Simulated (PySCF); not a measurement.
# From one method to the next for Ga2, part 2 of 3

PySCF 2.14.0; each run moves one setting of the base script, with the edits that it forces. The steps go on from the part before.

**4. Pw91 (UKS)**

Edit 2 changes functional: none (Hartree–Fock) → pw91; SCF type: UHF → UKS; step after the SCF: mp2 → analyze.

input.py reads:

```python
from pyscf import gto, dft

mol = gto.M(
    atom='Ga 0 0 0; Ga 0 0 2.41',
    basis='pcseg-1',
    charge=0,
    spin=0,
    verbose=4,
)
mf = dft.UKS(mol, xc='pw91')
mf.kernel()
mf.analyze()
print('orbital energies (hartree):', [e[max(0, n-3):n+3].round(4) for e, n in zip(mf.mo_energy, mol.nelec)])
```

Started as:

```sh
$ OMP_NUM_THREADS=1 python input.py
```

The log of the run:

```text
PySCF version 2.14.0

[INPUT] verbose = 4
[INPUT] num. atoms = 2
[INPUT] num. electrons = 62
[INPUT] charge = 0
[INPUT] spin (= nelec alpha-beta = 2S) = 0
[INPUT] symmetry False subgroup None
[INPUT] Mole.unit = angstrom
[INPUT] Symbol           X                Y                Z      unit          X                Y                Z       unit  Magmom
[INPUT]  1 Ga     0.000000000000   0.000000000000   0.000000000000 AA    0.000000000000   0.000000000000   0.000000000000 Bohr   0.0
[INPUT]  2 Ga     0.000000000000   0.000000000000   2.410000000000 AA    0.000000000000   0.000000000000   4.554239960202 Bohr   0.0

nuclear repulsion = 211.012157549427
number of shells = 6
number of NR pGTOs = 164
number of NR cGTOs = 54
basis = pcseg-1
ecp = {}

******** <class 'pyscf.dft.uks.UKS'> ********
method = UKS
initial guess = minao
damping factor = 0
level_shift factor = 0
DIIS = <class 'pyscf.scf.diis.CDIIS'>
diis_start_cycle = 1
diis_space = 8
diis_damp = 0
SCF conv_tol = 1e-09
SCF conv_tol_grad = None
SCF max_cycles = 50
direct_scf = True
direct_scf_tol = 1e-13
number electrons alpha = 31  beta = 31
XC library pyscf.dft.libxc version 7.0.0
    S. Lehtola, C. Steigemann, M. J.T. Oliveira, and M. A.L. Marques.,  SoftwareX 7, 1–5 (2018)
XC functionals = pw91
    J. P. Perdew. In P. Ziesche and H. Eschrig, editors, Proceedings of the 75. WE-Heraeus-Seminar and 21st Annual International Symposium on Electronic Structure of Solids, 11. Berlin, 1991. Akademie Verlag.
    J. P. Perdew, J. A. Chevary, S. H. Vosko, K. A. Jackson, M. R. Pederson, D. J. Singh, and C. Fiolhais.,  Phys. Rev. B 46, 6671 (1992)
    J. P. Perdew, J. A. Chevary, S. H. Vosko, K. A. Jackson, M. R. Pederson, D. J. Singh, and C. Fiolhais.,  Phys. Rev. B 48, 4978 (1993)
    J. P. Perdew. In P. Ziesche and H. Eschrig, editors, Proceedings of the 75. WE-Heraeus-Seminar and 21st Annual International Symposium on Electronic Structure of Solids, 11. Berlin, 1991. Akademie Verlag.
    J. P. Perdew, J. A. Chevary, S. H. Vosko, K. A. Jackson, M. R. Pederson, D. J. Singh, and C. Fiolhais.,  Phys. Rev. B 46, 6671 (1992)
    J. P. Perdew, J. A. Chevary, S. H. Vosko, K. A. Jackson, M. R. Pederson, D. J. Singh, and C. Fiolhais.,  Phys. Rev. B 48, 4978 (1993)
radial grids:
    Treutler-Ahlrichs [JCP 102, 346 (1995); DOI:10.1063/1.469408] (M4) radial grids

becke partition: Becke, JCP 88, 2547 (1988); DOI:10.1063/1.454033
pruning grids: <function nwchem_prune>
grids dens level: 3
symmetrized grids: False
atomic radii adjust function: <function treutler_atomic_radii_adjust>
small_rho_cutoff = 0
Set gradient conv threshold to 3.16228e-05
tot grids = 41808
init E= -3848.55969849524

[... the frontier-level lines of each cycle are left out ...]

cycle= 1 E= -3849.53375351125  delta_E= -0.974  |g|= 0.137  |ddm|= 1.11
cycle= 2 E= -3849.50175011869  delta_E= 0.032  |g|= 0.146  |ddm|= 1.47
cycle= 3 E= -3849.53981648151  delta_E= -0.0381  |g|= 0.0679  |ddm|= 1.43
cycle= 4 E= -3849.55912198178  delta_E= -0.0193  |g|= 0.0307  |ddm|= 0.775
cycle= 5 E= -3849.56110940396  delta_E= -0.00199  |g|= 0.0187  |ddm|= 0.322
cycle= 6 E= -3849.56260268833  delta_E= -0.00149  |g|= 0.00762  |ddm|= 0.15
cycle= 7 E= -3849.56267451671  delta_E= -7.18e-05  |g|= 0.00247  |ddm|= 0.0265
cycle= 8 E= -3849.56268604248  delta_E= -1.15e-05  |g|= 0.000676  |ddm|= 0.00765
cycle= 9 E= -3849.56268727892  delta_E= -1.24e-06  |g|= 0.000133  |ddm|= 0.00255
cycle= 10 E= -3849.56268739735  delta_E= -1.18e-07  |g|= 1.7e-05  |ddm|= 0.00113
cycle= 11 E= -3849.56268739922  delta_E= -1.87e-09  |g|= 1.2e-06  |ddm|= 0.000165
cycle= 12 E= -3849.56268739923  delta_E= -7.28e-12  |g|= 7.78e-08  |ddm|= 5.59e-06
Extra cycle  E= -3849.56268739923  delta_E= -2.27e-12  |g|= 5.05e-08  |ddm|= 7.12e-07
converged SCF energy = -3849.56268739923  <S^2> = 1.0042908  2S+1 = 2.2399025
**** SCF Summaries ****
Total Energy =                       -3849.562687399231436
Nuclear Repulsion Energy =             211.012157549427400
One-electron Energy =                -5788.080810396697416
Two-electron Energy =                 1727.505965448038751
Two-electron Coulomb Energy =         1877.805776955000965
DFT Exchange-Correlation Energy =     -150.299811506962101
**** MO energy ****
                             alpha | beta                alpha | beta
MO #1   energy= -370.91639824475   | -370.91639824475   occ= 1 | 1
MO #2   energy= -370.916362995182  | -370.916362995181  occ= 1 | 1
MO #3   energy= -45.2919933725489  | -45.291993372546   occ= 1 | 1
MO #4   energy= -45.2919926937732  | -45.2919926937704  occ= 1 | 1
MO #5   energy= -40.167266607035   | -40.1672666070316  occ= 1 | 1
MO #6   energy= -40.1672352515282  | -40.1672352515248  occ= 1 | 1
MO #7   energy= -40.1668359054681  | -40.1668359054677  occ= 1 | 1
MO #8   energy= -40.1668314997098  | -40.1668314997092  occ= 1 | 1
MO #9   energy= -40.1662720357878  | -40.1662720357827  occ= 1 | 1
MO #10  energy= -40.1662676377331  | -40.1662676377281  occ= 1 | 1
MO #11  energy= -5.26506379534269  | -5.26506379533806  occ= 1 | 1
MO #12  energy= -5.26498847197942  | -5.26498847197489  occ= 1 | 1
MO #13  energy= -3.61538644915606  | -3.61538644914418  occ= 1 | 1
MO #14  energy= -3.61467121177561  | -3.61467121176459  occ= 1 | 1
MO #15  energy= -3.61131929897536  | -3.61131929897527  occ= 1 | 1
MO #16  energy= -3.61126300871347  | -3.61126300871343  occ= 1 | 1
MO #17  energy= -3.61021169884929  | -3.61021169884756  occ= 1 | 1
MO #18  energy= -3.61015611667084  | -3.61015611666921  occ= 1 | 1
MO #19  energy= -0.760958967046702 | -0.760958966993949 occ= 1 | 1
MO #20  energy= -0.753955554655663 | -0.753955554640986 occ= 1 | 1
MO #21  energy= -0.751904899463327 | -0.751904899441283 occ= 1 | 1
MO #22  energy= -0.746379023513775 | -0.746379023514516 occ= 1 | 1
MO #23  energy= -0.745540524654743 | -0.745540524661128 occ= 1 | 1
MO #24  energy= -0.745471834860027 | -0.745471834866422 occ= 1 | 1
MO #25  energy= -0.745154239974165 | -0.745154239978521 occ= 1 | 1
MO #26  energy= -0.744629161672389 | -0.74462916166848  occ= 1 | 1
MO #27  energy= -0.74451389377867  | -0.744513893786261 occ= 1 | 1
MO #28  energy= -0.742998223379405 | -0.742998223383675 occ= 1 | 1
MO #29  energy= -0.388999578523822 | -0.388999578142564 occ= 1 | 1
MO #30  energy= -0.273788538268944 | -0.273788538583771 occ= 1 | 1
MO #31  energy= -0.144733081043282 | -0.144733080999955 occ= 1 | 1
MO #32  energy= -0.136478627639855 | -0.136478627704167 occ= 0 | 0
MO #33  energy= -0.120622293059356 | -0.120622292952888 occ= 0 | 0
MO #34  energy= -0.0573164299572716 | -0.0573164302011587 occ= 0 | 0
MO #35  energy= -0.0387082537167225 | -0.0387082539255901 occ= 0 | 0
MO #36  energy= 0.035913788923528  | 0.0359137888514094 occ= 0 | 0
MO #37  energy= 0.110239650608155  | 0.110239650688275  occ= 0 | 0
MO #38  energy= 0.177130981549283  | 0.177130981613605  occ= 0 | 0
MO #39  energy= 0.185944382893596  | 0.18594438286168   occ= 0 | 0
MO #40  energy= 0.18974448777178   | 0.189744487772512  occ= 0 | 0
MO #41  energy= 0.194892298218661  | 0.194892298443409  occ= 0 | 0
MO #42  energy= 0.195194535494942  | 0.195194535514886  occ= 0 | 0
MO #43  energy= 0.200815128673893  | 0.200815128392429  occ= 0 | 0
MO #44  energy= 0.255597632097402  | 0.255597631972728  occ= 0 | 0
MO #45  energy= 0.266068199574242  | 0.26606819945309   occ= 0 | 0
MO #46  energy= 0.268521899073268  | 0.26852189904909   occ= 0 | 0
MO #47  energy= 0.274037546728026  | 0.274037546648714  occ= 0 | 0
MO #48  energy= 0.277489924888523  | 0.277489924798453  occ= 0 | 0
MO #49  energy= 0.287318016361615  | 0.287318016149515  occ= 0 | 0
MO #50  energy= 0.291340519756442  | 0.291340519586171  occ= 0 | 0
MO #51  energy= 0.416372329294828  | 0.416372329067721  occ= 0 | 0
MO #52  energy= 0.43499349906415   | 0.434993498920462  occ= 0 | 0
MO #53  energy= 0.450440382751115  | 0.450440382683993  occ= 0 | 0
MO #54  energy= 0.630980989560617  | 0.630980989557975  occ= 0 | 0

To work with the spin densities directly, `use mulliken_meta_spin()` only printing them here.

 ** Mulliken spin pop alpha/beta on meta-lowdin orthogonal AOs **
 ** Mulliken Spin Density (per AO)  **
spin_pop of  0 Ga 1s       -0.00000
spin_pop of  0 Ga 2s       -0.00000
spin_pop of  0 Ga 3s       -0.00000
spin_pop of  0 Ga 4s       -0.00000
spin_pop of  0 Ga 5s        0.00000
spin_pop of  0 Ga 2px      -0.00000
spin_pop of  0 Ga 2py       0.00000
spin_pop of  0 Ga 2pz       0.00000
spin_pop of  0 Ga 3px      -0.00002
spin_pop of  0 Ga 3py       0.00002
spin_pop of  0 Ga 3pz       0.00000
spin_pop of  0 Ga 4px      -0.49746
spin_pop of  0 Ga 4py       0.49746
spin_pop of  0 Ga 4pz       0.00000
spin_pop of  0 Ga 5px      -0.00001
spin_pop of  0 Ga 5py       0.00001
spin_pop of  0 Ga 5pz       0.00000
spin_pop of  0 Ga 3dxy      0.00000
spin_pop of  0 Ga 3dyz      0.00001
spin_pop of  0 Ga 3dz^2    -0.00000
spin_pop of  0 Ga 3dxz     -0.00001
spin_pop of  0 Ga 3dx2-y2    0.00000
spin_pop of  0 Ga 4dxy      0.00000
spin_pop of  0 Ga 4dyz      0.00247
spin_pop of  0 Ga 4dz^2     0.00000
spin_pop of  0 Ga 4dxz     -0.00247
spin_pop of  0 Ga 4dx2-y2   -0.00000
spin_pop of  1 Ga 1s       -0.00000
spin_pop of  1 Ga 2s       -0.00000
spin_pop of  1 Ga 3s       -0.00000
spin_pop of  1 Ga 4s       -0.00000
spin_pop of  1 Ga 5s        0.00000
spin_pop of  1 Ga 2px      -0.00000
spin_pop of  1 Ga 2py       0.00000
spin_pop of  1 Ga 2pz       0.00000
spin_pop of  1 Ga 3px      -0.00002
spin_pop of  1 Ga 3py       0.00002
spin_pop of  1 Ga 3pz       0.00000
spin_pop of  1 Ga 4px      -0.49746
spin_pop of  1 Ga 4py       0.49746
spin_pop of  1 Ga 4pz       0.00000
spin_pop of  1 Ga 5px      -0.00001
spin_pop of  1 Ga 5py       0.00001
spin_pop of  1 Ga 5pz       0.00000
spin_pop of  1 Ga 3dxy      0.00000
spin_pop of  1 Ga 3dyz      0.00001
spin_pop of  1 Ga 3dz^2    -0.00000
spin_pop of  1 Ga 3dxz     -0.00001
spin_pop of  1 Ga 3dx2-y2    0.00000
spin_pop of  1 Ga 4dxy      0.00000
spin_pop of  1 Ga 4dyz      0.00247
spin_pop of  1 Ga 4dz^2     0.00000
spin_pop of  1 Ga 4dxz     -0.00247
spin_pop of  1 Ga 4dx2-y2   -0.00000
 ** Mulliken Spin Density (per atom)  **
spin density of  0 Ga =     -0.00000
spin density of  1 Ga =      0.00000
 ** Mulliken pop alpha/beta on meta-lowdin orthogonal AOs **
 ** Mulliken pop       alpha | beta **
pop of  0 Ga 1s        1.00000 | 1.00000
pop of  0 Ga 2s        0.99997 | 0.99997
pop of  0 Ga 3s        0.99944 | 0.99944
pop of  0 Ga 4s        0.82793 | 0.82793
pop of  0 Ga 5s        0.00180 | 0.00180
pop of  0 Ga 2px       1.00000 | 1.00000
pop of  0 Ga 2py       1.00000 | 1.00000
pop of  0 Ga 2pz       1.00000 | 1.00000
pop of  0 Ga 3px       0.99993 | 0.99996
pop of  0 Ga 3py       0.99996 | 0.99993
pop of  0 Ga 3pz       0.99993 | 0.99993
pop of  0 Ga 4px       0.00027 | 0.49772
pop of  0 Ga 4py       0.49772 | 0.00027
pop of  0 Ga 4pz       0.16848 | 0.16848
pop of  0 Ga 5px       0.00003 | 0.00004
pop of  0 Ga 5py       0.00004 | 0.00003
pop of  0 Ga 5pz       0.00136 | 0.00136
pop of  0 Ga 3dxy      0.99965 | 0.99965
pop of  0 Ga 3dyz      0.99946 | 0.99945
pop of  0 Ga 3dz^2     0.99917 | 0.99917
pop of  0 Ga 3dxz      0.99945 | 0.99946
pop of  0 Ga 3dx2-y2    0.99966 | 0.99966
pop of  0 Ga 4dxy      0.00035 | 0.00035
pop of  0 Ga 4dyz      0.00281 | 0.00034
pop of  0 Ga 4dz^2     0.00140 | 0.00140
pop of  0 Ga 4dxz      0.00034 | 0.00281
pop of  0 Ga 4dx2-y2    0.00087 | 0.00087
pop of  1 Ga 1s        1.00000 | 1.00000
pop of  1 Ga 2s        0.99997 | 0.99997
pop of  1 Ga 3s        0.99944 | 0.99944
pop of  1 Ga 4s        0.82793 | 0.82793
pop of  1 Ga 5s        0.00180 | 0.00180
pop of  1 Ga 2px       1.00000 | 1.00000
pop of  1 Ga 2py       1.00000 | 1.00000
pop of  1 Ga 2pz       1.00000 | 1.00000
pop of  1 Ga 3px       0.99993 | 0.99996
pop of  1 Ga 3py       0.99996 | 0.99993
pop of  1 Ga 3pz       0.99993 | 0.99993
pop of  1 Ga 4px       0.00027 | 0.49772
pop of  1 Ga 4py       0.49772 | 0.00027
pop of  1 Ga 4pz       0.16848 | 0.16848
pop of  1 Ga 5px       0.00003 | 0.00004
pop of  1 Ga 5py       0.00004 | 0.00003
pop of  1 Ga 5pz       0.00136 | 0.00136
pop of  1 Ga 3dxy      0.99965 | 0.99965
pop of  1 Ga 3dyz      0.99946 | 0.99945
pop of  1 Ga 3dz^2     0.99917 | 0.99917
pop of  1 Ga 3dxz      0.99945 | 0.99946
pop of  1 Ga 3dx2-y2    0.99966 | 0.99966
pop of  1 Ga 4dxy      0.00035 | 0.00035
pop of  1 Ga 4dyz      0.00281 | 0.00034
pop of  1 Ga 4dz^2     0.00140 | 0.00140
pop of  1 Ga 4dxz      0.00034 | 0.00281
pop of  1 Ga 4dx2-y2    0.00087 | 0.00087
In total            31.00000 | 31.00000
 ** Mulliken atomic charges   ( Nelec_alpha | Nelec_beta ) **
charge of  0Ga =     -0.00000  (    15.50000     15.50000 )
charge of  1Ga =      0.00000  (    15.50000     15.50000 )
Dipole moment(X, Y, Z, Debye):  0.00000,  0.00000,  0.00000
orbital energies (hartree): [array([-0.389 , -0.2738, -0.1447, -0.1365, -0.1206, -0.0573]), array([-0.389 , -0.2738, -0.1447, -0.1365, -0.1206, -0.0573])]
```

Wall time 5.3 s (1 thread of Intel Xeon 6975P-C, shared host).

Result: E(SCF) = -3849.562687 Eh, 12 cycles, ⟨S²⟩ = 1.004, μ = 0.00 D.

⟨S²⟩ = 1.00 against 0.00 for a pure state: the determinant is spin-contaminated.

(Continued in part 3 of 3.)
